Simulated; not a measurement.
**C: an energy map of one atom**

The task, for C: map the energy of atom 1 (C) over a plane.

Computed with an electronic-structure code (DFT r2SCAN, scalar-relativistic, plane waves, PAW, unless a step's input says otherwise).

### 1 Starting point

Symmetry: Fd-3m, No. 227, cubic system. Conventional cell: a = 3.567 Å, b = 3.567 Å, c = 3.567 Å, α = 90.00°, β = 90.00°, γ = 90.00°. Around C (site symmetry -43m) lie 4 C at 1.54 Å.

Coordinates:

```cif
data_structure
_symmetry_space_group_name_H-M 'Fd-3m:1'
_symmetry_Int_Tables_number 227
_cell_length_a 3.5668
_cell_length_b 3.5668
_cell_length_c 3.5668
_cell_angle_alpha 90.000
_cell_angle_beta 90.000
_cell_angle_gamma 90.000
_cell_volume 45.38
loop_
_atom_site_label
_atom_site_type_symbol
_atom_site_symmetry_multiplicity
_atom_site_Wyckoff_symbol
_atom_site_fract_x
_atom_site_fract_y
_atom_site_fract_z
_atom_site_occupancy
C1 C 8 a 0.50000 0.00000 0.50000 1
```

The structure comes from the Crystallography Open Database.

### 2 Probe: one point on a coarse mesh

Input file input.yaml:

```yaml
crystal:
  lattice:
    - [0.0, 1.7834, 1.7834]
    - [1.7834, 0.0, 1.7834]
    - [1.7834, 1.7834, 0.0]
  atoms:
    - { symbol: C, position: [0.5, 0.5, 0.5] }
    - { symbol: C, position: [0.75, 0.75, 0.75] }
basis:
  ecutwfc: 500
kpoints:
  mp_grid: { grid: [8, 8, 8] }
hamiltonian:
  xc: r2scan
scf:
  occupations: { method: gaussian, width: 0.1 }
output:
  forces: true
  stress: true
  eigenvalues: true
```

Output, shortened:

```text
[...]
SCF converged after 6 iterations
Free energy (F): -503.110181 eV
[...]
E sigma→0 (E₀):  -503.110181 eV
Fermi energy:    15.463915 eV
[...]
--- Forces (eV/Å), atoms counted from 1 ---
  atom   1  C     -0.00000000    -0.00000000    -0.00000000
  atom   2  C     -0.00000000     0.00000000     0.00000000
[...]
--- Stress (GPa, compression-positive) ---
       -2.439008       0.000000       0.000000
       -0.000000      -2.439008       0.000000
        0.000000       0.000000      -2.439008
  P = ⅓ Tr σ = -2.4390 GPa (-24.390 kbar)
--- Band table (eV; the first three rows and the last of 29) ---
  k-point 0: bands = ["-9.3843", "13.2879", "13.2879", "13.2879", "19.1678", "19.1678", "19.1678", "27.0600"]
[...]
```

Run time: 0.79 s. Hardware: 1 thread of an Arm CPU, shared host; peak memory 0.26 GiB.

The cell is taken as given, not relaxed at this level.

### 3 The reference: the undisturbed cell on the scan's mesh

input.yaml, as its differences from that of step 2:

```diff
@@ -11,3 +11,3 @@
 kpoints:
-  mp_grid: { grid: [8, 8, 8] }
+  mp_grid: { grid: [12, 12, 12] }
 hamiltonian:
@@ -15,3 +15,3 @@
 scf:
-  occupations: { method: gaussian, width: 0.1 }
+  occupations: { method: gaussian, width: 0.05 }
 output:
```

Output, shortened:

```text
Warning: RAYON_NUM_THREADS=1 ignored (pool sized by the plan → 1); use --threads N
[...]
Pseudopotentials: kind: paw
Pseudopotential: C, paw, valence charge 4, recommended cutoff 500 eV (meta_gga), C.paw
Functional definition: r2SCAN
[...]
Crystal: 2 atoms, lattice volume = 11.344 Å³
Basis set: ecut = 500 eV, 283 PW (Γ), exchange–correlation on 80×80×80 points (64 copies of the dense FFT grid, shifted against one another)
Bands: 8, of which v1, the nominal top of the filled ones, is band 4 counted from 1 (3 counted from 0)
Symmetry: 48 space group operations
Space group: Fd-3m (ITA 227), of the structure as read, at distance tolerance 2.2e-5 Å
k-points: 72 of 1728
[...]
SCF iter   1: F=—  HF=-503.055280 eV  |F-HF|=—  |Δ(HF+E_count)|=         —  Δρ=8.85e-3  dr2=2.39e-3  dr2_τ=3.81e-1  ethr=1.77e-3  ⟨swp⟩=5.0  Hψ=3864  notcnv=0
[...]
SCF iter   6: F=-503.111052 eV  HF=-503.111052 eV  |F-HF|=7.95e-10  |Δ(HF+E_count)|=   1.71e-7  Δρ=5.37e-6  dr2=9.31e-10  dr2_τ=1.36e-10  ethr=1.25e-9  ⟨swp⟩=5.2  Hψ=2891  notcnv=0
[...]
SCF converged after 6 iterations
Free energy (F): -503.111052 eV
[...]
E sigma→0 (E₀):  -503.111052 eV
Fermi energy:    15.473391 eV
[...]
--- Forces (eV/Å), atoms counted from 1 ---
  atom   1  C     -0.00000000     0.00000000     0.00000000
  atom   2  C     -0.00000000     0.00000000     0.00000000
[...]
--- Stress (GPa, compression-positive) ---
       -2.443265      -0.000000       0.000000
        0.000000      -2.443265       0.000000
        0.000000       0.000000      -2.443265
  P = ⅓ Tr σ = -2.4433 GPa (-24.433 kbar)
--- Band table (eV; the first three rows and the last of 72) ---
  k-point 0: bands = ["-9.3846", "13.2875", "13.2875", "13.2875", "19.1674", "19.1675", "19.1675", "27.0596"]
[...]
```

Wall time 1.3 s (1 thread of an Arm CPU, shared host); peak memory 0.26 GiB.

Reference values: F = -503.1111 eV; pressure -2.44 GPa; largest force 0.000 eV/Å; gap on the mesh 4.37 eV.

### 4 Setting up an energy map of one atom

Atom 1 (C) is moved by p along (0.000, 1.000, 0.000) and q along (0.000, 0.000, 1.000) (Å), all else fixed; its images in the other cells move with it. Points alike by symmetry are run once.

### 5 Point p = -0.450, q = -0.450

input.yaml, as its differences from that of step 3:

```diff
@@ -6,3 +6,3 @@
   atoms:
-    - { symbol: C, position: [0.5, 0.5, 0.5] }
+    - { symbol: C, position: [0.2476729842, 0.5, 0.5] }
     - { symbol: C, position: [0.75, 0.75, 0.75] }
```

Output, shortened:

```text
Warning: RAYON_NUM_THREADS=1 ignored (pool sized by the plan → 1); use --threads N
[...]
[... 3 set-up lines as earlier in the session ...]
[...]
Crystal: 2 atoms, lattice volume = 11.344 Å³
Basis set: ecut = 500 eV, 283 PW (Γ), exchange–correlation on 80×80×80 points (64 copies of the dense FFT grid, shifted against one another)
Bands: 8, of which v1, the nominal top of the filled ones, is band 4 counted from 1 (3 counted from 0)
Symmetry: 4 space group operations
Space group: C2/m (ITA 12), of the structure as read, at distance tolerance 2.2e-5 Å
k-points: 476 of 1728
[...]
SCF iter   1: F=—  HF=-496.983613 eV  |F-HF|=—  |Δ(HF+E_count)|=         —  Δρ=2.54e-2  dr2=4.31e-2  dr2_τ=8.19e-1  ethr=1.77e-3  ⟨swp⟩=6.1  Hψ=28032  notcnv=0
[...]
SCF iter   6: F=-496.996877 eV  HF=-496.996877 eV  |F-HF|=2.39e-11  |Δ(HF+E_count)|=   7.82e-8  Δρ=4.46e-6  dr2=7.81e-10  dr2_τ=2.21e-10  ethr=7.12e-10  ⟨swp⟩=3.5  Hψ=17199  notcnv=0
[...]
SCF converged after 6 iterations
Free energy (F): -496.996877 eV
[...]
E sigma→0 (E₀):  -496.996788 eV
Entropy (-TS):   -0.000178 eV (-0.089 meV/atom)
Fermi energy:    13.831691 eV
[...]
--- Forces (eV/Å), atoms counted from 1 ---
  atom   1  C    -23.60221563    12.69895948    12.69895948
  atom   2  C     23.60221563   -12.69895948   -12.69895948
[...]
--- Stress (GPa, compression-positive) ---
      231.240533     -38.079256     -38.079256
      -38.079257     110.140037     107.717134
      -38.079257     107.717134     110.140037
  P = ⅓ Tr σ = 150.5069 GPa (1505.069 kbar)
--- Band table (eV; the first three rows and the last of 476) ---
  k-point 0: bands = ["-9.8129", "5.9183", "12.4962", "14.9319", "16.1779", "23.0593", "23.0686", "30.3321"]
[...]
```

Run time: 6.6 s. Hardware: 1 thread of an Arm CPU, shared host; peak memory 0.33 GiB.

### 6 Point p = -0.450, q = 0.000

input.yaml, as its differences from that of step 5:

```diff
@@ -6,3 +6,3 @@
   atoms:
-    - { symbol: C, position: [0.2476729842, 0.5, 0.5] }
+    - { symbol: C, position: [0.3738364921, 0.6261635079, 0.3738364921] }
     - { symbol: C, position: [0.75, 0.75, 0.75] }
```

Output, shortened:

```text
[...]
SCF converged after 6 iterations
Free energy (F): -500.136593 eV
[...]
E sigma→0 (E₀):  -500.136466 eV
Entropy (-TS):   -0.000254 eV (-0.127 meV/atom)
Fermi energy:    15.257223 eV
[...]
--- Forces (eV/Å), atoms counted from 1 ---
  atom   1  C     -0.00000000     9.07209001     0.00000000
  atom   2  C      0.00000000    -9.07209001     0.00000000
[...]
--- Stress (GPa, compression-positive) ---
       57.088606      -0.000000       7.008893
       -0.000000      59.424895       0.000000
        7.008893       0.000000      57.088606
  P = ⅓ Tr σ = 57.8674 GPa (578.674 kbar)
--- Band table (eV; the first three rows and the last of 280) ---
  k-point 0: bands = ["-9.6798", "6.4936", "14.0908", "16.0930", "16.3129", "20.2694", "26.4071", "26.4796"]
[...]
```

Run time: 3.8 s. Hardware: 1 thread of an Arm CPU, shared host; peak memory 0.3 GiB.

### 7 At p = -0.450, q = -0.225

input.yaml, as its differences from that of step 6:

```diff
@@ -6,3 +6,3 @@
   atoms:
-    - { symbol: C, position: [0.3738364921, 0.6261635079, 0.3738364921] }
+    - { symbol: C, position: [0.3107547381, 0.563081754, 0.436918246] }
     - { symbol: C, position: [0.75, 0.75, 0.75] }
```

Output, shortened:

```text
Warning: RAYON_NUM_THREADS=1 ignored (pool sized by the plan → 1); use --threads N
[...]
[... 3 set-up lines as earlier in the session ...]
[...]
Crystal: 2 atoms, lattice volume = 11.344 Å³
Basis set: ecut = 500 eV, 283 PW (Γ), exchange–correlation on 80×80×80 points (64 copies of the dense FFT grid, shifted against one another)
Bands: 8, of which v1, the nominal top of the filled ones, is band 4 counted from 1 (3 counted from 0)
Symmetry: 2 space group operations
Space group: P-1 (ITA 2), of the structure as read, at distance tolerance 2.2e-5 Å
k-points: 868 of 1728
[...]
SCF iter   1: F=—  HF=-499.263307 eV  |F-HF|=—  |Δ(HF+E_count)|=         —  Δρ=1.80e-2  dr2=1.58e-2  dr2_τ=5.46e-1  ethr=1.77e-3  ⟨swp⟩=6.0  Hψ=49255  notcnv=0
[...]
SCF iter   6: F=-499.298053 eV  HF=-499.298053 eV  |F-HF|=2.29e-10  |Δ(HF+E_count)|=   8.80e-9  Δρ=3.84e-6  dr2=5.17e-10  dr2_τ=8.54e-11  ethr=3.46e-10  ⟨swp⟩=2.3  Hψ=26470  notcnv=0
[...]
SCF converged after 6 iterations
Free energy (F): -499.298053 eV
[...]
E sigma→0 (E₀):  -499.297861 eV
Entropy (-TS):   -0.000386 eV (-0.193 meV/atom)
Fermi energy:    14.315693 eV
[...]
--- Forces (eV/Å), atoms counted from 1 ---
  atom   1  C    -11.15241912     9.16230840     7.29675016
  atom   2  C     11.15241912    -9.16230840    -7.29675016
[...]
--- Stress (GPa, compression-positive) ---
       90.852185      -0.147025      -5.964703
       -0.147022      79.858263      71.387024
       -5.964703      71.387027      82.177408
  P = ⅓ Tr σ = 84.2960 GPa (842.960 kbar)
--- Band table (eV; the first three rows and the last of 868) ---
  k-point 0: bands = ["-9.7373", "6.4123", "13.5318", "15.7307", "16.0265", "21.3883", "24.6074", "28.3031"]
[...]
```

It took 11 s on 1 thread of an Arm CPU, shared host; peak memory 0.38 GiB.

### 8 At p = -0.225, q = 0.000

input.yaml, as its differences from that of step 7:

```diff
@@ -6,3 +6,3 @@
   atoms:
-    - { symbol: C, position: [0.3107547381, 0.563081754, 0.436918246] }
+    - { symbol: C, position: [0.436918246, 0.563081754, 0.436918246] }
     - { symbol: C, position: [0.75, 0.75, 0.75] }
```

Output, shortened:

```text
Warning: RAYON_NUM_THREADS=1 ignored (pool sized by the plan → 1); use --threads N
[...]
[... 3 set-up lines as earlier in the session ...]
[...]
Crystal: 2 atoms, lattice volume = 11.344 Å³
Basis set: ecut = 500 eV, 283 PW (Γ), exchange–correlation on 80×80×80 points (64 copies of the dense FFT grid, shifted against one another)
Bands: 8, of which v1, the nominal top of the filled ones, is band 4 counted from 1 (3 counted from 0)
Symmetry: 8 space group operations
Space group: Imma (ITA 74), of the structure as read, at distance tolerance 2.2e-5 Å
k-points: 280 of 1728
[...]
SCF iter   1: F=—  HF=-502.143950 eV  |F-HF|=—  |Δ(HF+E_count)|=         —  Δρ=9.64e-3  dr2=2.91e-3  dr2_τ=4.00e-1  ethr=1.77e-3  ⟨swp⟩=5.2  Hψ=15271  notcnv=0
[...]
SCF iter   6: F=-502.196795 eV  HF=-502.196795 eV  |F-HF|=4.25e-9  |Δ(HF+E_count)|=   2.91e-7  Δρ=1.32e-5  dr2=5.73e-9  dr2_τ=8.13e-10  ethr=1.25e-9  ⟨swp⟩=5.7  Hψ=11439  notcnv=0
[...]
SCF converged after 6 iterations
Free energy (F): -502.196795 eV
[...]
E sigma→0 (E₀):  -502.196795 eV
Fermi energy:    16.526196 eV
[...]
--- Forces (eV/Å), atoms counted from 1 ---
  atom   1  C      0.00000000     7.61265159     0.00000000
  atom   2  C      0.00000000    -7.61265159     0.00000000
[...]
--- Stress (GPa, compression-positive) ---
       17.428246      -0.000000      -5.491206
       -0.000000       8.823358       0.000000
       -5.491206      -0.000000      17.428246
  P = ⅓ Tr σ = 14.5600 GPa (145.600 kbar)
--- Band table (eV; the first three rows and the last of 280) ---
  k-point 0: bands = ["-9.4856", "9.6765", "14.0180", "16.2856", "16.8844", "18.2787", "22.6294", "26.8482"]
[...]
```

Run time: 3.9 s. Hardware: 1 thread of an Arm CPU, shared host; peak memory 0.31 GiB.

### 9 Point p = -0.225, q = -0.225

input.yaml, as its differences from that of step 8:

```diff
@@ -6,3 +6,3 @@
   atoms:
-    - { symbol: C, position: [0.436918246, 0.563081754, 0.436918246] }
+    - { symbol: C, position: [0.3738364921, 0.5, 0.5] }
     - { symbol: C, position: [0.75, 0.75, 0.75] }
```

Output, shortened:

```text
[...]
SCF converged after 6 iterations
Free energy (F): -501.295038 eV
[...]
E sigma→0 (E₀):  -501.294930 eV
Entropy (-TS):   -0.000216 eV (-0.108 meV/atom)
Fermi energy:    15.492890 eV
[...]
--- Forces (eV/Å), atoms counted from 1 ---
  atom   1  C     -6.20201745     7.37710161     7.37710161
  atom   2  C      6.20201745    -7.37710161    -7.37710161
[...]
--- Stress (GPa, compression-positive) ---
       38.932165      -4.600517      -4.600517
       -4.600518      32.222518      38.811094
       -4.600518      38.811094      32.222518
  P = ⅓ Tr σ = 34.4591 GPa (344.591 kbar)
--- Band table (eV; the first three rows and the last of 476) ---
  k-point 0: bands = ["-9.5863", "8.6232", "14.0725", "15.1695", "17.7523", "18.5949", "23.5405", "26.9585"]
[...]
```

Wall time 6.2 s (1 thread of an Arm CPU, shared host); peak memory 0.33 GiB.

### 10 All points together

Energy above the undisturbed cell in eV/cell; points alike by symmetry are filled in, and a dash was not computed:

| p \ q | -0.450 | -0.225 | 0.000 | 0.225 | 0.450 |
| --- | --- | --- | --- | --- | --- |
| -0.450 | 6.114 | 3.813 | 2.974 | 3.813 | 6.114 |
| -0.225 | 3.813 | 1.816 | 0.914 | 1.816 | 3.813 |
| 0.000 | 2.974 | 0.914 | 0.000 | 0.914 | 2.974 |
| 0.225 | 3.813 | 1.816 | 0.914 | 1.816 | 3.813 |
| 0.450 | 6.114 | 3.813 | 2.974 | 3.813 | 6.114 |

Pressure in GPa:

```
 p \ q  -0.450  -0.225  0.000  0.225  0.450
-0.450   150.5    84.3   57.9   84.3  150.5
-0.225    84.3    34.5   14.6   34.5   84.3
 0.000    57.9    14.6   -2.4   14.6   57.9
 0.225    84.3    34.5   14.6   34.5   84.3
 0.450   150.5    84.3   57.9   84.3  150.5
```

Gap on the mesh in eV:

```
 p \ q  -0.450  -0.225  0.000  0.225  0.450
-0.450    0.00    0.00   0.00   0.00   0.00
-0.225    0.00    0.00   0.49   0.00   0.00
 0.000    0.00    0.49   4.37   0.49   0.00
 0.225    0.00    0.00   0.49   0.00   0.00
 0.450    0.00    0.00   0.00   0.00   0.00
```

Where the gap reads zero, the mesh chosen for the insulator is on the coarse side.

### 11 Results

```
                         quantity                                       value
                    highest point  6.114 eV/cell at (p, q) = (-0.450, -0.450)
lowest point away from the origin            0.914 eV/cell at (-0.225, 0.000)
```

The undisturbed cell is the lowest computed point. Read as harmonic, the points at ±0.225 Å give force constants of 36.12 eV/Å² along p and 36.12 eV/Å² along q, so the site is nearly isotropic in this plane. The gap on the mesh runs from 0.00 to 4.37 eV over the map. Where forces pass 15 eV/Å atoms stand far too close, the PAW spheres overlap strongly and those numbers are rough.
